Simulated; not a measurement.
# CHGeO (doublet): from a generated start to a stationary point

Aim: relax a generated start of CHGeO (doublet) and see which bonds hold.

Method: UKS PBE0/def2-TZVP; program: unnamed code, Gaussian basis.

## 1. The system as given

4 atoms, charge 0, spin multiplicity 2.

Atoms are counted from 1 here; the program's logs count them from 0.

Bond lengths: Ge1–C2 1.768 Å, C2–O3 1.320 Å, O3–H4 0.972 Å. Angles: Ge1–C2–O3 176.9°, C2–O3–H4 113.1°.

Geometry (Å):

```
Ge   -2.0965   -0.1223   -0.0017
C    -0.3295   -0.1728   -0.0013
O     0.9860   -0.2823   -0.0015
H     1.4400    0.5775    0.0045
```

The start was built by rule and, where that kept it together, relaxed with GFN2-xTB. Sticks and bond lists go by distance. No spin-orbit coupling is included. 

## 2. The run

in.yaml reads:

```yaml
crystal:
  periodic: [false, false, false]
  atoms:
    - {symbol: Ge, position_ang: [-2.096491, -0.122287, -0.001652]}
    - {symbol: C, position_ang: [-0.329500, -0.172841, -0.001312]}
    - {symbol: O, position_ang: [0.985978, -0.282329, -0.001540]}
    - {symbol: H, position_ang: [1.440012, 0.577456, 0.004504]}
basis:
  gaussian: {orbitals: def2-TZVP}
magnetization: {spin_polarized: true, initial_magnetization: 1}
hamiltonian: {xc: pbe0}
relax: {f_tol: 0.004, max_steps: 80}
```

Run with:

```
> dft run in.yaml --threads 1 --pin off --events-out ev --progress --plain --max-ram 2176MiB
```

The program printed:

```text
Functional definition: PBE0
  name "PBE0"
  cite "Adamo & Barone, J. Chem. Phys. 110, 6158 (1999) doi:10.1063/1.478522"
  cite "Perdew, Burke & Ernzerhof, Phys. Rev. Lett. 77, 3865 (1996) doi:10.1103/PhysRevLett.77.3865"
  parent pbe
  parameter a = 0.25
  parameter kappa = 0.804
  parameter beta = 0.06672455060314922
  exchange = (1 - a)*pbe_x(kappa = kappa, mu = beta*pi^2/3) + a*exact_x
  correlation = pbe_c(beta = beta)
776 factors; their error is unknown
mean field evaluation 1: about -59599.4263 eV, gradient 3.7e1 eV
mean field evaluation 2: about -59570.5419 eV, gradient 7.9e1 eV
mean field evaluation 4: about -59605.5458 eV, gradient 4.5e0 eV
mean field evaluation 8: about -59605.6403 eV, gradient 5.2e-2 eV
mean field evaluation 16: about -59605.9192 eV, gradient 7.8e-4 eV
mean field evaluation 32: about -59605.8317 eV, gradient 7.9e-1 eV
mean field -59605.91918699 eV, -2190.4771277789 hartree, gradient 1.2e-5 eV, S^2 0.753690; 4 other end points of the search recorded, 0 dependent functions left out
the calculation of the forces begins
reference -59605.91920676 eV, -2190.4771285054 hartree; 24, 23 occupied and 92, 93 virtual orbitals, 776 factors
relax step   1: F+E_penalty+E_count = -59605.91918699 eV  Δ(F+E_penalty+E_count) = +0.000e0 eV  max|allowed force component| = 1.642e0 eV/Å  Δτ_max = 0.0000 Å  (85 SCF iters, accepted)
these checks for a lower state are left out or cut short: starts, cluster_reference, orbital_swaps, neighbouring_geometries, increment
776 factors; their error is unknown
mean field -59605.94157924 eV, -2190.4779506788 hartree, gradient 2.6e-5 eV, S^2 0.753520; 0 other end points of the search recorded, 0 dependent functions left out
the calculation of the forces begins
reference -59605.94159896 eV, -2190.4779514035 hartree; 24, 23 occupied and 92, 93 virtual orbitals, 776 factors
relax step   2: F+E_penalty+E_count = -59605.94157924 eV  Δ(F+E_penalty+E_count) = -2.239e-2 eV  max|allowed force component| = 6.616e-1 eV/Å  Δτ_max = 0.0167 Å  (50 SCF iters, accepted)
these checks for a lower state are left out or cut short: starts, cluster_reference, orbital_swaps, neighbouring_geometries, increment
776 factors; their error is unknown
mean field -59605.94534942 eV, -2190.4780892303 hartree, gradient 2.2e-5 eV, S^2 0.753422; 0 other end points of the search recorded, 0 dependent functions left out
the calculation of the forces begins
reference -59605.94536911 eV, -2190.4780899541 hartree; 24, 23 occupied and 92, 93 virtual orbitals, 776 factors
relax step   3: F+E_penalty+E_count = -59605.94534942 eV  Δ(F+E_penalty+E_count) = -3.770e-3 eV  max|allowed force component| = 2.469e-2 eV/Å  Δτ_max = 0.0084 Å  (47 SCF iters, accepted)
these checks for a lower state are left out or cut short: starts, cluster_reference, orbital_swaps, neighbouring_geometries, increment
776 factors; their error is unknown
mean field -59605.94540076 eV, -2190.4780911171 hartree, gradient 2.6e-5 eV, S^2 0.753426; 0 other end points of the search recorded, 0 dependent functions left out
the calculation of the forces begins
reference -59605.94542046 eV, -2190.4780918409 hartree; 24, 23 occupied and 92, 93 virtual orbitals, 776 factors
relax step   4: F+E_penalty+E_count = -59605.94540076 eV  Δ(F+E_penalty+E_count) = -5.134e-5 eV  max|allowed force component| = 1.674e-2 eV/Å  Δτ_max = 0.0014 Å  (50 SCF iters, accepted)
these checks for a lower state are left out or cut short: starts, cluster_reference, orbital_swaps, neighbouring_geometries, increment
776 factors; their error is unknown
mean field evaluation 64: about -59605.9455 eV, gradient 7.5e-5 eV
mean field -59605.94546373 eV, -2190.4780934313 hartree, gradient 2.5e-5 eV, S^2 0.753427; 0 other end points of the search recorded, 0 dependent functions left out
the calculation of the forces begins
reference -59605.94548343 eV, -2190.4780941551 hartree; 24, 23 occupied and 92, 93 virtual orbitals, 776 factors
relax step   5: F+E_penalty+E_count = -59605.94546373 eV  Δ(F+E_penalty+E_count) = -6.297e-5 eV  max|allowed force component| = 1.098e-2 eV/Å  Δτ_max = 0.0058 Å  (48 SCF iters, accepted)
these checks for a lower state are left out or cut short: starts, cluster_reference, orbital_swaps, neighbouring_geometries, increment
776 factors; their error is unknown
mean field -59605.94546499 eV, -2190.4780934775 hartree, gradient 2.6e-5 eV, S^2 0.753425; 0 other end points of the search recorded, 0 dependent functions left out
the calculation of the forces begins
reference -59605.94548469 eV, -2190.4780942014 hartree; 24, 23 occupied and 92, 93 virtual orbitals, 776 factors
relax step   6: F+E_penalty+E_count = -59605.94546499 eV  Δ(F+E_penalty+E_count) = -1.257e-6 eV  max|allowed force component| = 8.388e-3 eV/Å  Δτ_max = 0.0009 Å  (50 SCF iters, accepted)
these checks for a lower state are left out or cut short: starts, cluster_reference, orbital_swaps, neighbouring_geometries, increment
776 factors; their error is unknown
mean field -59605.94546746 eV, -2190.4780935681 hartree, gradient 2.6e-5 eV, S^2 0.753425; 0 other end points of the search recorded, 0 dependent functions left out
the calculation of the forces begins
reference -59605.94548716 eV, -2190.4780942920 hartree; 24, 23 occupied and 92, 93 virtual orbitals, 776 factors
relax step   7: F+E_penalty+E_count = -59605.94546746 eV  Δ(F+E_penalty+E_count) = -2.467e-6 eV  max|allowed force component| = 1.042e-3 eV/Å  Δτ_max = 0.0005 Å  (50 SCF iters, accepted)
776 factors; their error is unknown
mean field evaluation 96: about -59605.6668 eV, gradient 5.6e-2 eV
mean field -59605.94546746 eV, -2190.4780935681 hartree, gradient 2.6e-5 eV, S^2 0.753425; 5 other end points of the search recorded, 0 dependent functions left out
the calculation of the forces begins
reference -59605.94548716 eV, -2190.4780942920 hartree; 24, 23 occupied and 92, 93 virtual orbitals, 776 factors
Total energy: -59605.94548716 eV, -2190.4780942920 hartree
Atom 0 at    -2.083774    -0.123091    -0.001654 Å, force     0.000571    -0.000012    -0.000000 eV/Å
Atom 1 at    -0.309859    -0.161838    -0.001226 Å, force    -0.001042     0.000024     0.000000 eV/Å
Atom 2 at     0.974197    -0.288900    -0.001591 Å, force     0.000415    -0.000026    -0.000000 eV/Å
Atom 3 at     1.419435     0.573828     0.004471 Å, force     0.000056     0.000014     0.000000 eV/Å
Dipole moment:     0.329353     0.283813     0.002066 e Å
```

It took 53 s on 1 thread of Arm Neoverse V1, shared host; peak memory 0.25 GiB.

Along the way:

```
step  energy from step 1 (eV)  largest force component (eV/Å)
   1                   0.0000                          1.6417
   2                  -0.0224                          0.6616
   3                  -0.0262                          0.0247
   4                  -0.0262                          0.0167
   5                  -0.0263                          0.0110
   6                  -0.0263                          0.0084
   7                  -0.0263                          0.0010
```

Close pairs (by a distance rule), those that changed most:

```
  bond  before (Å)  after (Å)  change (Å)
 C2–O3       1.320      1.290      -0.030
Ge1–C2       1.768      1.774      +0.007
 O3–H4       0.972      0.971      -0.001
```

Mulliken charges at the end point, from the report:

```
atom  value (e)
 Ge1      -0.04
  C2      -0.02
  O3      -0.30
  H4       0.35
```

At the end: Bond lengths: Ge1–C2 1.774 Å, C2–O3 1.290 Å, O3–H4 0.971 Å. Angles: Ge1–C2–O3 175.6°, C2–O3–H4 111.6°.

## 3. Summary of results

| quantity | value |
| --- | --- |
| steps | 7 |
| energy gained | 0.026 eV |
| shift from the start (rms) | 0.018 Å |
| total energy | -59605.9455 eV |
| dipole moment | 2.09 D |
| ⟨S²⟩ | 0.753 |

The bonds of the start are those of the end. C2–O3 went from 1.320 to 1.290 Å. No vibrations were run, so this is a stationary point, not a proven minimum, and this spin need not be the ground state's.
